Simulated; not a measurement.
# Al2Pt: response to strain

Aim: deform Al2Pt (zz strain of -2 %) and compute stress, forces and field gradients with LAPW, PAW and all-electron datasets made for the crystal.

Computed with an electronic-structure code (DFT LDA, scalar-relativistic, unless a step's input says otherwise).

## 1. The starting structure

Symmetry: Fm-3m, No. 225, cubic system. Conventional cell: a = 5.910 Å, b = 5.910 Å, c = 5.910 Å, α = 90.00°, β = 90.00°, γ = 90.00°. Al (site symmetry -43m) has 4 Pt at 2.56 Å in its first shell of neighbours. Pt (site symmetry m-3m) is surrounded by 8 Al at 2.56 Å.

Structure file:

```xyz
3
Lattice="0.0000 2.9550 2.9550 2.9550 0.0000 2.9550 2.9550 2.9550 0.0000" Properties=species:S:1:pos:R:3 pbc="T T T"
Al    1.4775    1.4775    1.4775
Al    4.4325    4.4325    4.4325
Pt    0.0000    0.0000    0.0000
```

Atoms are numbered in the order of the input: Al1, Al2, Pt3.

## 2. After the deformation

Space group Fm-3m before, I4/mmm after.

## 3. LAPW, all electrons

input.yaml reads:

```yaml
crystal:
  lattice:
    - [0.0, 2.955, 2.8959]
    - [2.955, 0.0, 2.8959]
    - [2.955, 2.955, 0.0]
  atoms:
    - { symbol: Al, position: [0.25, 0.25, 0.25] }
    - { symbol: Al, position: [0.75, 0.75, 0.75] }
    - { symbol: Pt, position: [0.0, 0.0, 0.0] }
kpoints:
  mp_grid: { grid: [12, 12, 12] }
  band_path:
    path:
      - [0.0, 0.0, 0.0]
      - [0.0, 0.5, 0.5]
      - [0.25, 0.75, 0.5]
      - [0.0, 0.5, 0.0]
      - [0.0, 0.0, 0.0]
      - [0.5, 0.5, 0.0]
      - [0.3801541025, 0.6198458975, 0.0]
      - [-0.3801541025, 0.3801541025, 0.0]
      - [0.0, 0.0, 0.0]
    npoints: 5
scf:
  occupations: { method: fermi_dirac, width: 0.08 }
hamiltonian:
  xc: lda
  pseudopotentials: { kind: all_electron, lapw: { basis_error: 0.001 } }
output:
  forces: true
  stress: true
  eigenvalues: true
```

The run is started by

```console
> dft run input.yaml --threads 1 --pin off --max-ram 4096MiB --backend cpu --events-out ev --progress --plain --runs-dir out
```

Log:

```text
LAPW: plane waves up to 8.281 Å⁻¹, error target 1.0e-3 eV per atom; small_component_spin mean_spin; Al in spheres of 1.136 Å, 11 of its electrons in bands, Dirac shells []; Pt in spheres of 1.406 Å, 42 of its electrons in bands, Dirac shells []
Engine: dft
Pseudopotentials: kind: all_electron
Pseudopotential: Al, LAPW, valence charge 11, Koelling and Harmon's equation, gaussian nucleus
Pseudopotential: Pt, LAPW, valence charge 42, Koelling and Harmon's equation, gaussian nucleus
Functional definition: SPW92
  exchange = slater_x
  correlation = pw_c
Crystal: 3 atoms, lattice volume = 50.574 Å³
Basis set: ecut = 261.28837447379664 eV, 515 PW (Γ), exchange–correlation at level 2
Bands: 39, of which v1, the nominal top of the filled ones, is band 32 counted from 1 (31 counted from 0)
Symmetry: 16 space group operations
Space group: I4/mmm (ITA 139), of the structure as read, at distance tolerance 3.7e-5 Å
k-points: 163 of 1728
Non-local potential: Al, projectors of the file, none
Non-local potential: Pt, projectors of the file, none
Initial density: superposition of atomic densities (chi_scale 0.1, normalization cell, long waves kept (reshape's long-wave potential 0.00 eV rms))
Initial wavefunctions: plane waves of lowest kinetic energy (no species holds an atomic orbital)
Functional: x = slater, c = lda
iter 1 solved again at ethr=3.33e-4 eV; its pass at ethr=1.00e-1 eV (dr2=2.13e-1 eV) is discarded
SCF iter   1: F=—  HF=-513848.727517 eV  |F-HF|=—  |Δ(HF+E_count)|=         —  Δρ=2.74e-2  dr2=2.14e-1  ethr=3.33e-4  ⟨swp⟩=2.8  Hψ=41035  notcnv=0
preconditioner: auto → LDOS  [metal: Δε(μ)=0.038 eV  Ē_g=10.035 eV  σ=0.080 eV  W_gap=0.12  n_scr=14 (ndim 8)  ℏωp=20.9 eV  f_vac=0.027  D(μ)=1.31/eV (n_scr^D=12)  β→1.0]
SCF iter   2: F=—  HF=-513848.720309 eV  |F-HF|=—  |Δ(HF+E_count)|=   7.21e-3  Δρ=1.18e-2  dr2=1.33e-1  ethr=3.33e-4  ⟨swp⟩=3.0  Hψ=19791  notcnv=0
iter 3 solved again at ethr=1.13e-5 eV; its pass at ethr=2.07e-4 eV (dr2=7.22e-3 eV) is discarded
SCF iter   3: F=—  HF=-513848.165674 eV  |F-HF|=—  |Δ(HF+E_count)|=   5.55e-1  Δρ=4.61e-3  dr2=7.21e-3  ethr=1.13e-5  ⟨swp⟩=2.0  Hψ=31967  notcnv=0
SCF iter   4: F=—  HF=-513848.152365 eV  |F-HF|=—  |Δ(HF+E_count)|=   1.33e-2  Δρ=1.57e-3  dr2=8.59e-4  ethr=1.13e-5  ⟨swp⟩=2.0  Hψ=17763  notcnv=0
SCF iter   5: F=—  HF=-513848.150979 eV  |F-HF|=—  |Δ(HF+E_count)|=   1.39e-3  Δρ=3.82e-4  dr2=3.94e-5  ethr=1.34e-6  ⟨swp⟩=2.0  Hψ=17763  notcnv=0
SCF iter   6: F=—  HF=-513848.150992 eV  |F-HF|=—  |Δ(HF+E_count)|=   1.25e-5  Δρ=6.23e-5  dr2=9.90e-7  ethr=6.16e-8  ⟨swp⟩=2.0  Hψ=17763  notcnv=0
SCF iter   7: F=-513848.150992 eV  HF=-513848.150992 eV  |F-HF|=2.27e-9  |Δ(HF+E_count)|=   4.64e-7  Δρ=7.23e-6  dr2=1.17e-8  ethr=1.55e-9  ⟨swp⟩=2.0  Hψ=17763  notcnv=0
SCF 1 converged in 7 iterations: F = -513848.150992 eV  dr2 = 1.17e-8
NSCF: frozen V_eff on 41 k-points
SCF converged after 7 iterations
Free energy (F): -513848.150992 eV
Harris-Foulkes:  -513848.150992 eV  (|F-HF|=2.27e-9)
Internal energy: -513848.125758 eV  (E = F + TS)
E sigma→0 (E₀):  -513848.138375 eV
Entropy (-TS):   -0.025234 eV (-8.411 meV/atom)
Fermi energy:    14.327103 eV
--- Per-component energies (eV) ---
  E_band       = -4832.934099
  E_kinetic    = 581600.505363
  E_xc         = -10378.572613
  E_electrostatic = -1085070.058508  (all electrons and nuclei)
  E_smearing   = -0.025234  (= −TS)
  E_closure    = -0.000000  (closes the sum)
  E_atoms      = -513829.505788  (free atoms, spherical and without spin; not in F)
  Σ components = -513848.150992   (vs F -513848.150992, Δ=0.00e0)
  Basis errors (estimates in eV, not in F): energy 3.9e-4 per atom: plane waves 3.5e-4 (2.0e-4 summed), levels above the bands 3.2e-38, relativity 5.6e-9, radial functions 4.5e-5, core shells 6.6e-8; eigenvalues (radial functions only) 1.2e-6; not estimated: angular momenta, meshes, grids; target (lapw.basis_error) 1.0e-3; muffin-tin radii Al 1.136 Å, Pt 1.406 Å
--- Forces (eV/Å), atoms counted from 1 ---
  atom   1  Al     0.00000000    -0.00000000     0.00000000
  atom   2  Al     0.00000000    -0.00000000     0.00000000
  atom   3  Pt    -0.00000000     0.00000000     0.00000000
  max |Σ_I F_I| component: 2.17e-18 eV/Å
--- Stress (GPa, compression-positive) ---
       -1.724697       0.000000       0.000000
        0.000000      -1.724697       0.000000
        0.000000       0.000000      -0.211636
  P = ⅓ Tr σ = -1.2203 GPa (-12.203 kbar)
--- Band table (eV; the first three rows and the last of 163) ---
  k-point 0: bands = ["-289.0656", "-289.0618", "-289.0618", "-289.0386", "-289.0367", "-87.9381", "-87.9359", "-84.7087", "-53.2910", "-53.2724", "-53.2724", "-53.2703", "-53.2571", "-53.2571", "-53.2553", "-50.1441", "-50.1422", "-50.1422", "-50.1359", "-50.1359", "-50.1353", "-38.8597", "-38.8597", "-38.8440", "3.9373", "9.1163", "9.1474", "9.1474", "10.4780", "10.5619", "17.2768", "18.1001", "18.1001", "18.2454", "19.6255", "19.9323", "19.9323", "20.4637", "20.4637"]
  k-point 1: bands = ["-289.0656", "-289.0618", "-289.0618", "-289.0386", "-289.0367", "-87.9380", "-87.9360", "-84.7088", "-53.2910", "-53.2724", "-53.2724", "-53.2703", "-53.2571", "-53.2571", "-53.2553", "-50.1440", "-50.1421", "-50.1421", "-50.1360", "-50.1360", "-50.1354", "-38.8599", "-38.8598", "-38.8441", "4.0347", "9.0761", "9.1635", "9.1799", "10.4674", "10.5486", "16.8134", "17.5120", "17.8356", "17.9213", "20.0241", "20.2216", "20.2625", "20.3142", "20.6205"]
  k-point 2: bands = ["-289.0656", "-289.0618", "-289.0618", "-289.0386", "-289.0367", "-87.9379", "-87.9361", "-84.7088", "-53.2910", "-53.2724", "-53.2724", "-53.2703", "-53.2571", "-53.2571", "-53.2553", "-50.1436", "-50.1418", "-50.1418", "-50.1363", "-50.1363", "-50.1359", "-38.8602", "-38.8598", "-38.8443", "4.3220", "8.9245", "9.2499", "9.2638", "10.4528", "10.5243", "15.0799", "17.2469", "17.3284", "17.7751", "19.9230", "20.0218", "20.3876", "20.7651", "20.9032"]
  k-point 162: bands = ["-289.0656", "-289.0618", "-289.0618", "-289.0386", "-289.0367", "-87.9371", "-87.9368", "-84.7089", "-53.2910", "-53.2724", "-53.2724", "-53.2703", "-53.2571", "-53.2571", "-53.2553", "-50.1454", "-50.1435", "-50.1435", "-50.1349", "-50.1349", "-50.1338", "-38.8606", "-38.8606", "-38.8473", "7.9326", "8.0212", "8.5818", "10.4463", "10.4463", "10.8622", "11.0203", "12.6051", "12.6051", "17.3929", "17.6309", "22.4380", "25.1398", "25.1398", "25.4028"]
```

It took 20 s on 1 thread of AMD EPYC 9R45 (Zen 5), shared host; peak memory 0.88 GiB.

Result: pressure -1.22 GPa; no gap.

## 4. PAW on the default files

input.yaml reads:

```yaml
crystal:
  lattice:
    - [0.0, 2.955, 2.8959]
    - [2.955, 0.0, 2.8959]
    - [2.955, 2.955, 0.0]
  atoms:
    - { symbol: Al, position: [0.25, 0.25, 0.25] }
    - { symbol: Al, position: [0.75, 0.75, 0.75] }
    - { symbol: Pt, position: [0.0, 0.0, 0.0] }
kpoints:
  mp_grid: { grid: [12, 12, 12] }
scf:
  occupations: { method: fermi_dirac, width: 0.08 }
hamiltonian:
  xc: lda
  pseudopotentials: { kind: paw }
output:
  forces: true
  stress: true
  eigenvalues: true
  efg: { contact_densities: true }
```

The run is started by

```console
> dft run input.yaml --threads 1 --pin off --max-ram 4096MiB --backend cpu --events-out ev --progress --plain --runs-dir out
```

Log:

```text
Pt: output.efg is read without spin–orbit coupling, which moves field gradients at and beside such atoms by some per cent and up to a factor of two; PAW files take it under magnetization.noncollinear and magnetization.spin_orbit
[... 1 set-up line as earlier in the session ...]
Pseudopotentials: kind: paw
Pseudopotential: Al, paw, valence charge 3, recommended cutoff 420 eV (normal)
Pseudopotential: Pt, paw, valence charge 18, recommended cutoff 420 eV (normal)
[... 3 set-up lines as earlier in the session ...]
Crystal: 3 atoms, lattice volume = 50.574 Å³
Basis set: ecut = 420 eV, 957 PW (Γ)
Bands: 16, of which v1, the nominal top of the filled ones, is band 12 counted from 1 (11 counted from 0)
[... 2 set-up lines as earlier in the session ...]
k-points: 163 of 1728
Non-local potential: Al, projectors of the file, l = 0: 2, l = 1: 2, l = 2: 1
Non-local potential: Pt, projectors of the file, l = 0: 3, l = 1: 2, l = 2: 2, l = 3: 1
PAW form: soft (Blöchl's): semilocal exchange-correlation on the pseudo side does not see the compensation charge
PAW frozen core: Al, regenerated for the run's functional, and the local potential with it (the file was generated under x = pbe(κ = 0.804, μ = 0.2195149727645171), c = pbe(β = 0.06672455060314922))
PAW frozen core: Pt, regenerated for the run's functional, and the local potential with it (the file was generated under x = pbe(κ = 0.804, μ = 0.2195149727645171), c = pbe(β = 0.06672455060314922))
PAW one-centre angular grid: Al, 110 points (default); XC on 64 Gauss nodes
PAW one-centre angular grid: Pt, 590 points (default); XC on 64 Gauss nodes
Initial density: superposition of atomic densities (neutral atoms: chi_scale 0, normalization atom), corrected by the library's trained network
Initial wavefunctions: pseudopotential atomic-orbital guess
[... 1 set-up line as earlier in the session ...]
SCF iter   1: F=—  HF=-13273.478556 eV  |F-HF|=—  |Δ(HF+E_count)|=         —  Δρ=3.17e-3  dr2=3.64e-3  ethr=1.77e-3  ⟨swp⟩=5.3  Hψ=13707  notcnv=0
preconditioner: auto → Kerker (q_TF=auto, 2.410 Å⁻¹)  [metal: Δε(μ)=0.034 eV  Ē_g=8.431 eV  σ=0.080 eV  W_gap=0.11  n_scr=14 (ndim 8)  ℏωp=20.9 eV  f_vac=0.000  D(μ)=1.20/eV (n_scr^D=8)]
SCF iter   2: F=—  HF=-13273.478170 eV  |F-HF|=—  |Δ(HF+E_count)|=   3.85e-4  Δρ=1.88e-3  dr2=1.48e-3  ethr=1.52e-5  ⟨swp⟩=1.9  Hψ=4258  notcnv=0
SCF iter   3: F=—  HF=-13273.477664 eV  |F-HF|=—  |Δ(HF+E_count)|=   5.06e-4  Δρ=3.67e-4  dr2=1.01e-4  ethr=6.19e-6  ⟨swp⟩=2.5  Hψ=4156  notcnv=0
SCF iter   4: F=—  HF=-13273.477620 eV  |F-HF|=—  |Δ(HF+E_count)|=   4.47e-5  Δρ=1.27e-4  dr2=1.33e-5  ethr=4.21e-7  ⟨swp⟩=2.2  Hψ=3686  notcnv=0
SCF iter   5: F=—  HF=-13273.477617 eV  |F-HF|=—  |Δ(HF+E_count)|=   2.34e-6  Δρ=4.23e-5  dr2=1.02e-6  ethr=5.55e-8  ⟨swp⟩=2.6  Hψ=3845  notcnv=0
SCF iter   6: F=—  HF=-13273.477617 eV  |F-HF|=—  |Δ(HF+E_count)|=   1.12e-7  Δρ=1.51e-5  dr2=1.98e-7  ethr=4.27e-9  ⟨swp⟩=2.4  Hψ=3822  notcnv=0
SCF iter   7: F=-13273.477617 eV  HF=-13273.477617 eV  |F-HF|=1.11e-10  |Δ(HF+E_count)|=   1.24e-8  Δρ=2.51e-6  dr2=1.69e-9  ethr=4.17e-10  ⟨swp⟩=4.2  Hψ=8617  notcnv=0
SCF 1 converged in 7 iterations: F = -13273.477617 eV  dr2 = 1.69e-9
SCF converged after 7 iterations
Free energy (F): -13273.477617 eV
Harris-Foulkes:  -13273.477617 eV  (|F-HF|=1.11e-10)
Internal energy: -13273.452334 eV  (E = F + TS)
E sigma→0 (E₀):  -13273.464976 eV
Entropy (-TS):   -0.025283 eV (-8.428 meV/atom)
Fermi energy:    11.458703 eV
--- Per-component energies (eV) ---
  E_band       = -312.228946
  E_kinetic    = 689.190968
  E_local      = -2688.279119  (includes V_loc(G=0)·N_el)
  E_nonlocal   = 226.124433
  E_hartree    = 1064.917733
  E_xc         = -341.760156
  E_vxc        = -364.842611  (∫ρ·V_xc dr)
  E_paw        = -10064.505861  (= ΣΔE_a)
  E_vpaw       = -304.257958  (= ΣTr[D̂ρ^β])
  E_aug_tail   = 0.000161  (compensation charges beyond the density's cutoff)
  E_ewald      = -2159.715797
  E_core_change = 0.575303  (= ΣΔE_core)
  E_smearing   = -0.025283  (= −TS)
  E_closure    = -0.000000  (closes the sum)
  Σ components = -13273.477617   (vs F -13273.477617, Δ=0.00e0)
--- Forces (eV/Å), atoms counted from 1 ---
  atom   1  Al     0.00000000     0.00000000     0.00000000
  atom   2  Al     0.00000000     0.00000000     0.00000000
  atom   3  Pt     0.00000000     0.00000000    -0.00000000
  max |Σ_I F_I| component: 3.04e-18 eV/Å
--- Stress (GPa, compression-positive) ---
       -1.731835       0.000000       0.000000
        0.000000      -1.731835       0.000000
        0.000000       0.000000      -0.218269
  P = ⅓ Tr σ = -1.2273 GPa (-12.273 kbar)
--- PAW observables at the nuclei: V_zz in 10²¹ V/m², potentials from the cell's mean, atoms counted from 1 ---
  atom   1  Al V_zz =    -0.058347   η = 0.0000   by run symmetry: allowed
            electrostatic potential = -1234.758069 V   contact ρ = 9984.920633 e/Å³
  atom   2  Al V_zz =    -0.058347   η = 0.0000   by run symmetry: allowed
            electrostatic potential = -1234.758069 V   contact ρ = 9984.920633 e/Å³
  atom   3  Pt V_zz =    +1.776637   η = 0.0000   by run symmetry: allowed
            electrostatic potential = -16114.721107 V   contact ρ = 12038848.472010 e/Å³
--- Band table (eV; the first three rows and the last of 163) ---
  k-point 0: bands = ["-87.5997", "-41.7467", "-41.7467", "-41.7303", "1.0732", "6.2477", "6.2791", "6.2791", "7.6072", "7.6913", "14.4204", "15.2152", "15.2152", "15.3604", "16.7575", "17.0644"]
  k-point 1: bands = ["-87.5997", "-41.7469", "-41.7468", "-41.7304", "1.1705", "6.2077", "6.2950", "6.3115", "7.5967", "7.6781", "13.9411", "14.6497", "14.9544", "15.0405", "17.1516", "17.3497"]
  k-point 2: bands = ["-87.5997", "-41.7472", "-41.7469", "-41.7306", "1.4577", "6.0566", "6.3811", "6.3952", "7.5822", "7.6539", "12.2080", "14.3707", "14.4524", "14.9148", "17.0571", "17.1520"]
  k-point 162: bands = ["-87.5996", "-41.7478", "-41.7478", "-41.7332", "5.0668", "5.1537", "5.7160", "7.5756", "7.5756", "7.9920", "8.1503", "9.7410", "9.7410", "14.5238", "14.7547", "19.5218"]
```

Wall time 2.6 s (1 thread of AMD EPYC 9R45 (Zen 5), shared host); peak memory 0.5 GiB.

Read from it: pressure -1.23 GPa; no gap; Vzz Al1 -0.06 (η = 0.00), Pt3 1.78 (η = 0.00) (10²¹ V/m²).

(Continued in part 2 of 2.)
